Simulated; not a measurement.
**CsFeF3: what changed settings do**

The task: vary one input for CsFeF3 at random, run each variation, and where one fails, undo its changes one group at a time.

Method: DFT PBE, scalar-relativistic, plane waves, PAW for the reference; the trials change it, as their inputs show.

3 further runs of the same task are left out: 1 for a known fault of the program, 2 set aside as unsound or not needed.

### Step 1. The system as given

The structure is cubic, space group Pm-3m (No. 221). The conventional cell has a = 4.312 Å, b = 4.312 Å, c = 4.312 Å, α = 90.00°, β = 90.00°, γ = 90.00°. Around Cs (site symmetry m-3m) lie 12 F at 3.05 Å. Fe (site symmetry m-3m) has 6 F at 2.16 Å as nearest neighbours. Around F (site symmetry 4/mmm) lie 2 Fe at 2.16 Å and 4 Cs at 3.05 Å.

Structure file:

```
CELL_PARAMETERS angstrom
4.31177 0.00000 0.00000
0.00000 4.31177 0.00000
0.00000 0.00000 4.31177
ATOMIC_POSITIONS crystal
Cs 0.00000 0.00000 0.00000
Fe 0.50000 0.50000 0.50000
F 0.00000 0.50000 0.50000
F 0.50000 0.50000 0.00000
F 0.50000 0.00000 0.50000
```

The structure comes from the Materials Project (structure only); it is used as listed.

### Step 2. The reference input

Contents of input.yaml:

```yaml
crystal:
  lattice:
    - [4.31177, 0.0, 0.0]
    - [0.0, 4.31177, 0.0]
    - [0.0, 0.0, 4.31177]
  atoms:
    - { symbol: Cs, position: [0.0, 0.0, 0.0] }
    - { symbol: Fe, position: [0.5, 0.5, 0.5], spin: 4.0 }
    - { symbol: F, position: [0.0, 0.5, 0.5] }
    - { symbol: F, position: [0.5, 0.5, 0.0] }
    - { symbol: F, position: [0.5, 0.0, 0.5] }
basis:
  ecutwfc: 420
kpoints:
  mp_grid: { grid: [4, 4, 4] }
hamiltonian:
  xc: pbe
scf:
  occupations: { method: gaussian, width: 0.1 }
  lower_state_search: "off"
output:
  forces: true
  stress: true
  eigenvalues: true
  populations: true
magnetization:
  spin_polarized: true
```

It was run beforehand and gave: -2515.8254 eV/atom at zero smearing, pressure 0.01 GPa, largest force 0.000 eV/Å, no gap on the mesh, site moments Fe +3.47, F +0.08 (×3) μB, in 14 SCF cycles and 8.7 s.

These settings were drawn at random to show what each does; none of the numbers is a converged property of the crystal. Energies are extrapolated to zero smearing. Many trials also carry a cap on SCF cycles, which stays when other changes are undone.

### Step 3. Trial 1

input.yaml, as its differences from that of step 2:

```diff
@@ -7,3 +7,3 @@
     - { symbol: Cs, position: [0.0, 0.0, 0.0] }
-    - { symbol: Fe, position: [0.5, 0.5, 0.5], spin: 4.0 }
+    - { symbol: Fe, position: [0.5, 0.5, 0.5], spin: 3.82 }
     - { symbol: F, position: [0.0, 0.5, 0.5] }
@@ -13,6 +13,7 @@
   ecutwfc: 420
+  xc_grid: 3
 kpoints:
-  mp_grid: { grid: [4, 4, 4] }
+  mp_grid: { grid: [1, 1, 1] }
 hamiltonian:
-  xc: pbe
+  xc: blyp
 scf:
```

The run is started by

```console
$ dft run input.yaml --threads 1 --pin off --max-ram 1331MiB --backend cpu --events-out ev --progress --plain --runs-dir out
```

The log of the run (excerpt; [...] marks lines left out):

```text
[...]
SCF converged after 12 iterations
Magnetization: 4.0000 μB (25.0000 up, 21.0000 down)
Absolute magnetization: 4.0342 μB (∫|ρ↑−ρ↓|, with the PAW one-centre terms)
Spin contamination: 0.0060 ħ² per cell (⟨S²⟩ above its minimum at these occupations)
Per-site moments (μB) at R_I (Å): [(0.0005471235892734679, 1.2576637449406471), (3.6214622867704325, 0.8893025625000001), (0.005431990014110218, 0.8893025625000001), (0.005431990014108653, 0.8893025625000001), (0.005431990014108833, 0.8893025625000001)]
Free energy (F): -12609.763688 eV
[...]
E sigma→0 (E₀):  -12609.725122 eV
Entropy (-TS):   -0.077131 eV (-15.426 meV/atom)
Fermi energy:    6.698554 eV
[...]
--- Forces (eV/Å), atoms counted from 1 ---
  atom   1  Cs    -0.00000000    -0.00000000    -0.00000000
  atom   2  Fe    -0.00000000     0.00000000     0.00000000
  atom   3  F      0.00000000    -0.00000000     0.00000000
  atom   4  F      0.00000000     0.00000000     0.00000000
  atom   5  F      0.00000000     0.00000000    -0.00000000
[...]
--- Stress (GPa, compression-positive) ---
       13.082694       0.000000       0.000000
        0.000000      13.082694       0.000000
        0.000000       0.000000      13.082694
  P = ⅓ Tr σ = 13.0827 GPa (130.827 kbar)
--- Band table (eV) ---
[...]
--- Löwdin populations: 5 sites ---
  site symbol       q [e]    m [muB]
     0     Cs      8.2731     0.0001
     1     Fe     14.1577     3.9477
     2      F      7.7725     0.0107
     3      F      7.7725     0.0107
     4      F      7.7725     0.0107
  spilling = 0.005472 (of n_electrons = 46.000000)
```

Run time: 2.2 s. Hardware: 1 thread of an x86-64 CPU, shared host; peak memory 0.39 GiB.

The run converges in 12 SCF iterations on 1 irreducible k-points: pressure 13.08 GPa, no gap on the mesh, cell moment 4.00 μB.

### Step 4. Trial 2

Contents of input.yaml:

```yaml
crystal:
  lattice:
    - [4.31177, 0.0, 0.0]
    - [0.0, 4.31177, 0.0]
    - [0.0, 0.0, 4.31177]
  atoms:
    - { symbol: Cs, position: [0.0, 0.0, 0.0] }
    - { symbol: Fe, position: [0.5, 0.5, 0.5] }
    - { symbol: F, position: [0.0, 0.5, 0.5] }
    - { symbol: F, position: [0.5, 0.5, 0.0] }
    - { symbol: F, position: [0.5, 0.0, 0.5] }
total_charge: -0.5
basis:
  ecutwfc: 84.0
  xc_grid: 1
kpoints:
  mp_grid: { grid: [4, 4, 4] }
hamiltonian:
  xc: pw91
scf:
  occupations: { method: gaussian, width: 0.1 }
  convergence: { dr2_threshold: "1e-12 eV" }
  max_iter: 91
output:
  forces: true
  stress: true
  eigenvalues: true
magnetization:
  spin_polarized: true
  initial_magnetization: 2.0
  spin_locking: { lock_magnetization: hard }
```

The run is started by

```console
$ dft run input.yaml --threads 1 --pin off --max-ram 1331MiB --backend cpu --events-out ev --progress --plain --runs-dir out
```

The log of the run:

```text
Error: YAML parse error: error: line 19 column 7: hamiltonian.xc: unknown variant `pw91`, expected one of `lda`, `lda-pw`, `pw92`, `pbe`, `pbesol`, `rpbe`, `revpbe`, `blyp`, `pbe0`, `revpbe0`, `b3lyp`, `b3lyp5`, `hse06`, `wpbeh`, `hiss`, `lc_wpbe`, `cam_b3lyp`, `hf`, `r2scan`, `r2scanh`, `r2scan0`, `r2scan50`
  --> <input>:19:7
   |
17 |   mp_grid: { grid: [4, 4, 4] }
18 | hamiltonian:
19 |   xc: pw91
   |       ^ hamiltonian.xc: unknown variant `pw91`, expected one of `lda`, `lda-pw`, `pw92`, `pbe`, `pbesol`, `rpbe`, `revpbe`, `blyp`, `pbe0`, `revpbe0`, `b3lyp`, `b3lyp5`, `hse06`, `wpbeh`, `hiss`, `lc_wpbe`, `cam_b3lyp`, `hf`, `r2scan`, `r2scanh`, `r2scan0`, `r2scan50`
20 | scf:
21 |   occupations: { method: gaussian, width: 0.1 }
   |
```

Run time: 0.05 s. Hardware: 1 thread, shared host; peak memory 0.05 GiB.

The program refuses the input.

### Step 5. Trial 2, with the functional set back

input.yaml, as its differences from that of step 4:

```diff
@@ -18,3 +18,3 @@
 hamiltonian:
-  xc: pw91
+  xc: pbe
 scf:
```

The run is started by

```console
$ dft run input.yaml --threads 1 --pin off --max-ram 1331MiB --backend cpu --events-out ev --progress --plain --runs-dir out
```

The log of the run (excerpt; [...] marks lines left out):

```text
Warning: basis.ecutwfc = 84 eV is below the records' recommended 420 eV, and the density's cutoff is lower with it unless basis.ecutrho_ratio is high enough to keep the records' density cutoff: compare with a run at a higher cutoff
Warning: basis.ecutrho_ratio 4 (ecutrho = 336 eV, dense FFT grid 15×15×15): the grid does not resolve the core-correction charge of Cs (measure 0.89 e/Å^2.5), F (0.52), Fe (0.32); warned from 0.08. The energy and each atom's force then go with where the atoms sit on the grid: on a 12-atom [...]
Warning: RAYON_NUM_THREADS=1 ignored (pool sized by the plan → 1); use --threads N
[...]
Pseudopotentials: kind: paw
Pseudopotential: Cs, paw, valence charge 9, recommended cutoff 420 eV (normal), Cs.paw
Pseudopotential: Fe, paw, valence charge 16, recommended cutoff 420 eV (normal), Fe.paw
Pseudopotential: F, paw, valence charge 7, recommended cutoff 420 eV (normal), F.paw
Functional definition: PBE
[...]
Crystal: 5 atoms, lattice volume = 80.162 Å³
Basis set: ecut = 84 eV, 147 PW (Γ)
Bands: 30, of which v1, the nominal top of the filled ones, is band 23 counted from 1 (22 counted from 0)
[...]
Magnetization: 2.0000 μB (24.2500 up, 22.2500 down)
Absolute magnetization: 2.0000 μB (∫|ρ↑−ρ↓|, with the PAW one-centre terms)
Spin contamination: 0.0057 ħ² per cell (⟨S²⟩ above its minimum at these occupations)
Per-site moments (μB) at R_I (Å): [(0.03427891588179819, 1.2576637449406471), (0.593658937841661, 0.8893025625000001), (0.05851686643237606, 0.8893025625000001), (0.058516866432376136, 0.8893025625000001), (0.05851686643237607, 0.8893025625000001)]
Free energy (F): -11613.603949 eV
[...]
E sigma→0 (E₀):  -11613.595561 eV
Entropy (-TS):   -0.016775 eV (-3.355 meV/atom)
Fermi energy:    14.951613 (↑ 15.152818, ↓ 14.750408) eV
[...]
--- Forces (eV/Å), atoms counted from 1 ---
  atom   1  Cs    -0.00000000     0.00000000    -0.00000000
  atom   2  Fe     0.00000000     0.00000000     0.00000000
  atom   3  F      0.00000000    -0.00000000     0.00000000
  atom   4  F      0.00000000     0.00000000    -0.00000000
  atom   5  F      0.00000000    -0.00000000     0.00000000
[...]
--- Stress (GPa, compression-positive) ---
      -41.706027       0.000000      -0.000000
        0.000000     -41.706027       0.000000
       -0.000000       0.000000     -41.706027
  P = ⅓ Tr σ = -41.7060 GPa (-417.060 kbar)
--- Band table (eV; the first three rows and the last of 20) ---
[...]
```

It took 3.2 s on 1 thread of an x86-64 CPU, shared host; peak memory 0.35 GiB.

The run converges in 19 SCF iterations on 10 irreducible k-points: pressure -41.71 GPa (with the neutralising background of the charged cell), no gap on the mesh, cell moment 2.00 μB. It warns that the cutoff lies under the recommended one.

### Step 6. Trial 3

input.yaml, as its differences from that of step 2:

```diff
@@ -7,3 +7,3 @@
     - { symbol: Cs, position: [0.0, 0.0, 0.0] }
-    - { symbol: Fe, position: [0.5, 0.5, 0.5], spin: 4.0 }
+    - { symbol: Fe, position: [0.5, 0.5, 0.5], spin: 3.82 }
     - { symbol: F, position: [0.0, 0.5, 0.5] }
@@ -16,3 +16,3 @@
 hamiltonian:
-  xc: pbe
+  xc: blyp
 scf:
@@ -20,2 +20,3 @@
   lower_state_search: "off"
+  convergence: { dr2_threshold: "1e-7 eV" }
 output:
```

The run is started by

```console
$ dft run input.yaml --threads 1 --pin off --max-ram 1331MiB --backend cpu --events-out ev --progress --plain --runs-dir out
```

The log of the run:

```text
Warning: output.stress: scf.convergence.dr2_threshold = 1e-7 eV (the SCF's general default) is looser than the 5e-10 eV advised for a printed stress (1e-10 eV for each atom of the cell: 5). What an SCF threshold leaves in a stress goes as its square root, and in the free energy as the threshold itself, and one threshold admits the most on a small cell: of the crystals measured, under no hybrid functional and no lock of the moments, on runs that ended without the residual-converged pass, on stresses that held no estimate of that error, the worst erred by over 100 MPa in a component at 1e-7 eV an atom and by under 5 at 1e-10. Set scf.convergence.dr2_threshold to 5e-10 eV or tighter. The threshold is an SCF's pass mark: one that does not reach it within its budget of iterations ends unconverged, or closes short of it on a stop that the run arms, and scf.convergence.dr2_threshold's page says what that costs each kind of run
Warning: RAYON_NUM_THREADS=1 ignored (pool sized by the plan → 1); use --threads N
Engine: dft, x86_64-unknown-linux-gnu
Pseudopotentials: kind: paw
Pseudopotential: Cs, paw, valence charge 9, recommended cutoff 420 eV (normal), Cs.paw
Pseudopotential: Fe, paw, valence charge 16, recommended cutoff 420 eV (normal), Fe.paw
Pseudopotential: F, paw, valence charge 7, recommended cutoff 420 eV (normal), F.paw
Functional definition: BLYP
  parameter beta = 0.0042
  parameter a = 0.04918
  parameter b = 0.132
  parameter c = 0.2533
  parameter d = 0.349
  exchange = b88_x(beta = beta)
  correlation = lyp_c(a = a, b = b, c = c, d = d)
Crystal: 5 atoms, lattice volume = 80.162 Å³
Basis set: ecut = 420 eV, 1551 PW (Γ), exchange–correlation on 60×60×60 points (8 copies of the dense FFT grid, shifted against one another)
Bands: 30, of which v1, the nominal top of the filled ones, is band 23 counted from 1 (22 counted from 0)
Symmetry: 48 space group operations
Space group: Pm-3m (ITA 221), of the structure as read, at distance tolerance 4.3e-5 Å
Magnetic group: BNS 221.92 (UNI 1594), of the structure as read, at distance tolerance 4.3e-5 Å
k-points: 10 of 64
Non-local potential: Cs, projectors of the file, l = 0: 3, l = 1: 2, l = 2: 2, l = 3: 2
Non-local potential: Fe, projectors of the file, l = 0: 3, l = 1: 2, l = 2: 3, l = 3: 1
Non-local potential: F, projectors of the file, l = 0: 2, l = 1: 2, l = 2: 1
PAW form: soft (Blöchl's): semilocal exchange-correlation on the pseudo side does not see the compensation charge
PAW frozen core: Cs, regenerated for the run's functional, and the local potential with it (the file was generated under x = pbe(κ = 0.804, μ = 0.2195149727645171), c = pbe(β = 0.06672455060314922))
PAW frozen core: Fe, regenerated for the run's functional, and the local potential with it (the file was generated under x = pbe(κ = 0.804, μ = 0.2195149727645171), c = pbe(β = 0.06672455060314922))
PAW frozen core: F, regenerated for the run's functional, and the local potential with it (the file was generated under x = pbe(κ = 0.804, μ = 0.2195149727645171), c = pbe(β = 0.06672455060314922))
PAW one-centre angular grid: Cs, 194 points (default); XC on 64 Gauss nodes
PAW one-centre angular grid: Fe, 590 points (default); XC on 64 Gauss nodes
PAW one-centre angular grid: F, 110 points (default); XC on 64 Gauss nodes
Initial density: superposition of atomic densities (chi_scale 0.1, normalization cell, long waves kept (reshape's long-wave potential 0.00 eV rms))
Starting moments: Σ|m| = 3.82 μB on 1 of 5 sites
Initial wavefunctions: pseudopotential atomic-orbital guess
Functional: x = b88, c = lyp
SCF iter   1: F=—  HF=-12632.601507 eV  |F-HF|=—  |Δ(HF+E_count)|=         —  Δρ=3.93e-1 (↑1.63e-1 ↓3.93e-1)  dr2=2.16e2  dr2_m=1.54e1  M=0.429 μB ∫|m|=0.485 μB  β_m=0.30  ethr=3.10e-3  ⟨swp⟩=7.0  Hψ=2664  notcnv=0
preconditioner: auto → Kerker (q_TF=auto, 2.487 Å⁻¹)  [metal: Δε(μ)=0.018 eV  Ē_g=13.024 eV  σ=0.100 eV  W_gap=0.10  n_scr=18 (ndim 8)  ℏωp=25.6 eV  f_vac=0.000  D(μ)=12.80/eV (n_scr^D=202)]
spin=Collinear: Kerker preconditioning applied to the charge; magnetization (m = ρ↑ − ρ↓) channel mixes plain (no charge-response kernel on spin).
SCF iter   2: F=—  HF=-12616.663532 eV  |F-HF|=—  |Δ(HF+E_count)|=    1.59e1  Δρ=8.84e-2 (↑7.77e-2 ↓8.84e-2)  dr2=1.21e1  dr2_m=1.71e-1  M=4.214 μB ∫|m|=4.217 μB  β_m=0.30  ethr=3.10e-3  ⟨swp⟩=4.0  Hψ=2027  notcnv=0  defer=23
SCF iter   3: F=—  HF=-12613.826380 eV  |F-HF|=—  |Δ(HF+E_count)|=    2.84e0  Δρ=4.31e-2 (↑3.14e-2 ↓4.31e-2)  dr2=2.53e0  dr2_m=1.09e-1  M=4.000 μB ∫|m|=4.010 μB  β_m=0.30  ethr=3.10e-3  ⟨swp⟩=3.2  Hψ=1392  notcnv=0  defer=23
Mixer restart at iter 3: flushing history
spin-set hold released at iteration 3 (the charge has settled, or the pull on large starting moments outlasts its swing): the magnetisation degrees of freedom join the quasi-Newton model from the next iteration; the mixer history was flushed
SCF iter   4: F=—  HF=-12613.409076 eV  |F-HF|=—  |Δ(HF+E_count)|=   4.17e-1  Δρ=2.35e-2 (↑1.45e-2 ↓2.35e-2)  dr2=8.61e-1  dr2_m=8.36e-2  M=4.000 μB ∫|m|=4.010 μB  β_m=0.43  ethr=3.10e-3  ⟨swp⟩=2.1  Hψ=1334  notcnv=0  defer=28
SCF iter   5: F=—  HF=-12613.415429 eV  |F-HF|=—  |Δ(HF+E_count)|=   6.35e-3  Δρ=9.87e-3 (↑7.19e-3 ↓9.87e-3)  dr2=3.39e-1  dr2_m=1.97e-2  M=4.000 μB ∫|m|=4.016 μB  β_m=0.71  ethr=1.87e-3  ⟨swp⟩=2.3  Hψ=982  notcnv=0  defer=30
SCF iter   6: F=—  HF=-12613.323287 eV  |F-HF|=—  |Δ(HF+E_count)|=   9.21e-2  Δρ=2.77e-3 (↑2.77e-3 ↓2.39e-3)  dr2=4.90e-2  dr2_m=9.07e-4  M=4.000 μB ∫|m|=4.023 μB  β_m=0.86  ethr=7.38e-4  ⟨swp⟩=2.9  Hψ=1172  notcnv=0  defer=30
SCF iter   7: F=—  HF=-12613.313942 eV  |F-HF|=—  |Δ(HF+E_count)|=   9.34e-3  Δρ=2.29e-3 (↑2.29e-3 ↓2.01e-3)  dr2=1.38e-2  dr2_m=3.94e-5  M=4.000 μB ∫|m|=4.021 μB  β_m=0.93  ethr=1.07e-4  ⟨swp⟩=2.5  Hψ=1176  notcnv=0  defer=30
SCF iter   8: F=—  HF=-12613.310425 eV  |F-HF|=—  |Δ(HF+E_count)|=   3.52e-3  Δρ=1.49e-3 (↑1.49e-3 ↓1.49e-3)  dr2=5.24e-3  dr2_m=9.51e-5  M=4.000 μB ∫|m|=4.021 μB  β_m=0.82  ethr=2.99e-5  ⟨swp⟩=2.0  Hψ=1116  notcnv=0  defer=30
SCF iter   9: F=—  HF=-12613.308654 eV  |F-HF|=—  |Δ(HF+E_count)|=   1.77e-3  Δρ=3.45e-4 (↑3.38e-4 ↓3.45e-4)  dr2=2.81e-4  dr2_m=3.82e-6  M=4.000 μB ∫|m|=4.022 μB  β_m=0.91  ethr=1.14e-5  ⟨swp⟩=2.1  Hψ=869  notcnv=0  defer=30
SCF iter  10: F=—  HF=-12613.308697 eV  |F-HF|=—  |Δ(HF+E_count)|=   4.28e-5  Δρ=1.21e-4 (↑1.21e-4 ↓9.36e-5)  dr2=5.44e-5  dr2_m=7.11e-7  M=4.000 μB ∫|m|=4.021 μB  β_m=0.96  ethr=6.11e-7  ⟨swp⟩=1.9  Hψ=643  notcnv=0  defer=30
SCF iter  11: F=—  HF=-12613.308366 eV  |F-HF|=—  |Δ(HF+E_count)|=   3.31e-4  Δρ=2.97e-5 (↑2.97e-5 ↓2.68e-5)  dr2=1.50e-6  dr2_m=8.62e-8  M=4.000 μB ∫|m|=4.021 μB  β_m=0.98  ethr=1.18e-7  ⟨swp⟩=2.0  Hψ=954  notcnv=0  defer=30
iter 12 met the thresholds in force, and the SCF goes on: an eigenvalue changes by 0.59 meV, over its tolerance of 0.50 meV (output.eigenvalues, Limitations)
SCF iter  12: F=-12613.308368 eV  HF=-12613.308367 eV  |F-HF|=7.31e-8  |Δ(HF+E_count)|=   1.25e-6  Δρ=6.96e-6 (↑6.96e-6 ↓5.80e-6)  dr2=8.93e-8  dr2_m=4.14e-9  M=4.000 μB ∫|m|=4.021 μB  β_m=0.99  ethr=2.17e-10  ⟨swp⟩=9.1  Hψ=3048  notcnv=0
SCF iter  13: F=-12613.308368 eV  HF=-12613.308368 eV  |F-HF|=6.18e-11  |Δ(HF+E_count)|=   8.98e-8  Δρ=2.11e-6 (↑2.11e-6 ↓1.72e-6)  dr2=7.51e-9  dr2_m=2.58e-10  M=4.000 μB ∫|m|=4.021 μB  ethr=1.94e-10  ⟨swp⟩=2.0  Hψ=1796  notcnv=0
SCF 1 converged in 13 iterations: F = -12613.308368 eV  dr2 = 7.51e-9
SCF converged after 13 iterations
an eigenvalue changed by more than its tolerance at an iteration that met the thresholds in force, so the SCF went on 1 time: the last check found none over its tolerance
Magnetization: 4.0000 μB (25.0000 up, 21.0000 down)
Absolute magnetization: 4.0214 μB (∫|ρ↑−ρ↓|, with the PAW one-centre terms)
Spin contamination: 0.0068 ħ² per cell (⟨S²⟩ above its minimum at these occupations)
Per-site moments (μB) at R_I (Å): [(-0.0011002411343565839, 1.2576637449406471), (3.4703118671298037, 0.8893025625000001), (0.08680591943083976, 0.8893025625000001), (0.08680591943083844, 0.8893025625000001), (0.08680591943083851, 0.8893025625000001)]
Free energy (F): -12613.308368 eV
Harris-Foulkes:  -12613.308368 eV  (|F-HF|=6.18e-11)
Internal energy: -12613.280016 eV  (E = F + TS)
E sigma→0 (E₀):  -12613.294192 eV
Entropy (-TS):   -0.028351 eV (-5.670 meV/atom)
Fermi energy:    8.310801 eV
--- Per-component energies (eV) ---
  E_band       = -458.830990
  E_kinetic    = 1100.068636
  E_local      = -5364.684709  (includes V_loc(G=0)·N_el)
  E_nonlocal   = 484.599707
  E_hartree    = 2210.139060
  E_xc         = -522.769462
  E_vxc        = -572.281038  (∫ρ·V_xc dr)
  E_paw        = -7080.723829  (= ΣΔE_a)
  E_vpaw       = -526.822396  (= ΣTr[D̂ρ^β])
  E_aug_tail   = 0.006813  (compensation charges beyond the density's cutoff)
  E_ewald      = -3440.019887
  E_core_change = 0.103655  (= ΣΔE_core)
  E_smearing   = -0.028351  (= −TS)
  E_closure    = -0.000000  (closes the sum)
  Σ components = -12613.308368   (vs F -12613.308368, Δ=0.00e0)
--- Forces (eV/Å), atoms counted from 1 ---
  atom   1  Cs    -0.00000000     0.00000000    -0.00000000
  atom   2  Fe     0.00000000    -0.00000000    -0.00000000
  atom   3  F      0.00000000    -0.00000000     0.00000000
  atom   4  F      0.00000000     0.00000000    -0.00000000
  atom   5  F      0.00000000    -0.00000000     0.00000000
  max |Σ_I F_I| component: 1.89e-28 eV/Å
--- Stress (GPa, compression-positive) ---
        2.442511       0.000000       0.000000
        0.000000       2.442511       0.000000
        0.000000       0.000000       2.442511
  P = ⅓ Tr σ = 2.4425 GPa (24.425 kbar)
--- Band table (eV; the first three rows and the last of 20) ---
  k-point 0 ↑: bands = ["-81.3837", "-47.5186", "-47.5186", "-47.5186", "-15.7696", "-15.2960", "-15.2960", "-12.4728", "0.1496", "0.1496", "0.1496", "2.3345", "2.3345", "2.3345", "3.3740", "3.3740", "3.3740", "3.9560", "3.9560", "3.9560", "4.9556", "4.9556", "4.9556", "5.0748", "5.0748", "10.1134", "13.0588", "13.0588", "16.1216", "16.1216"]
  k-point 1 ↑: bands = ["-81.3837", "-47.5188", "-47.5185", "-47.5185", "-15.6866", "-15.3307", "-15.2942", "-12.5052", "0.2068", "0.3129", "0.3129", "1.7447", "2.2120", "2.2120", "3.2384", "3.2384", "3.2864", "3.4126", "3.7276", "3.7276", "4.9605", "5.0764", "5.2366", "5.2366", "5.6793", "11.1022", "13.5005", "13.8472", "15.8996", "15.8996"]
  k-point 2 ↑: bands = ["-81.3837", "-47.5191", "-47.5185", "-47.5185", "-15.5617", "-15.4070", "-15.2923", "-12.5377", "0.2763", "0.5227", "0.5227", "1.2953", "1.9947", "1.9947", "2.9778", "3.2018", "3.3178", "3.3178", "3.3924", "3.3924", "4.9653", "5.0778", "5.4621", "5.4621", "6.0616", "12.6928", "13.5802", "14.0021", "15.7367", "15.7367"]
  k-point 9 ↓: bands = ["-77.2496", "-43.5077", "-43.5077", "-43.5077", "-15.2048", "-15.2048", "-15.2048", "-12.5035", "-0.4196", "-0.4196", "-0.4196", "0.7393", "2.3027", "2.3027", "3.7398", "3.7398", "3.7398", "3.9476", "3.9476", "3.9476", "8.6637", "8.6637", "8.6637", "10.4246", "10.4246", "13.2056", "13.2056", "13.2056", "16.0037", "18.1969"]
--- Löwdin populations: 5 sites ---
  site symbol       q [e]    m [muB]
     0     Cs      8.1406     0.0011
     1     Fe     14.6676     3.6890
     2      F      7.6707     0.1025
     3      F      7.6707     0.1025
     4      F      7.6707     0.1025
  spilling = 0.003907 (of n_electrons = 46.000000)
```

Run time: 7.8 s. Hardware: 1 thread of an x86-64 CPU, shared host; peak memory 0.42 GiB.

The run converges in 13 SCF iterations on 10 irreducible k-points: pressure 2.44 GPa, no gap on the mesh, cell moment 4.00 μB. It warns that the typed SCF threshold is loose for the stress.

(Continued in part 2 of 2.)
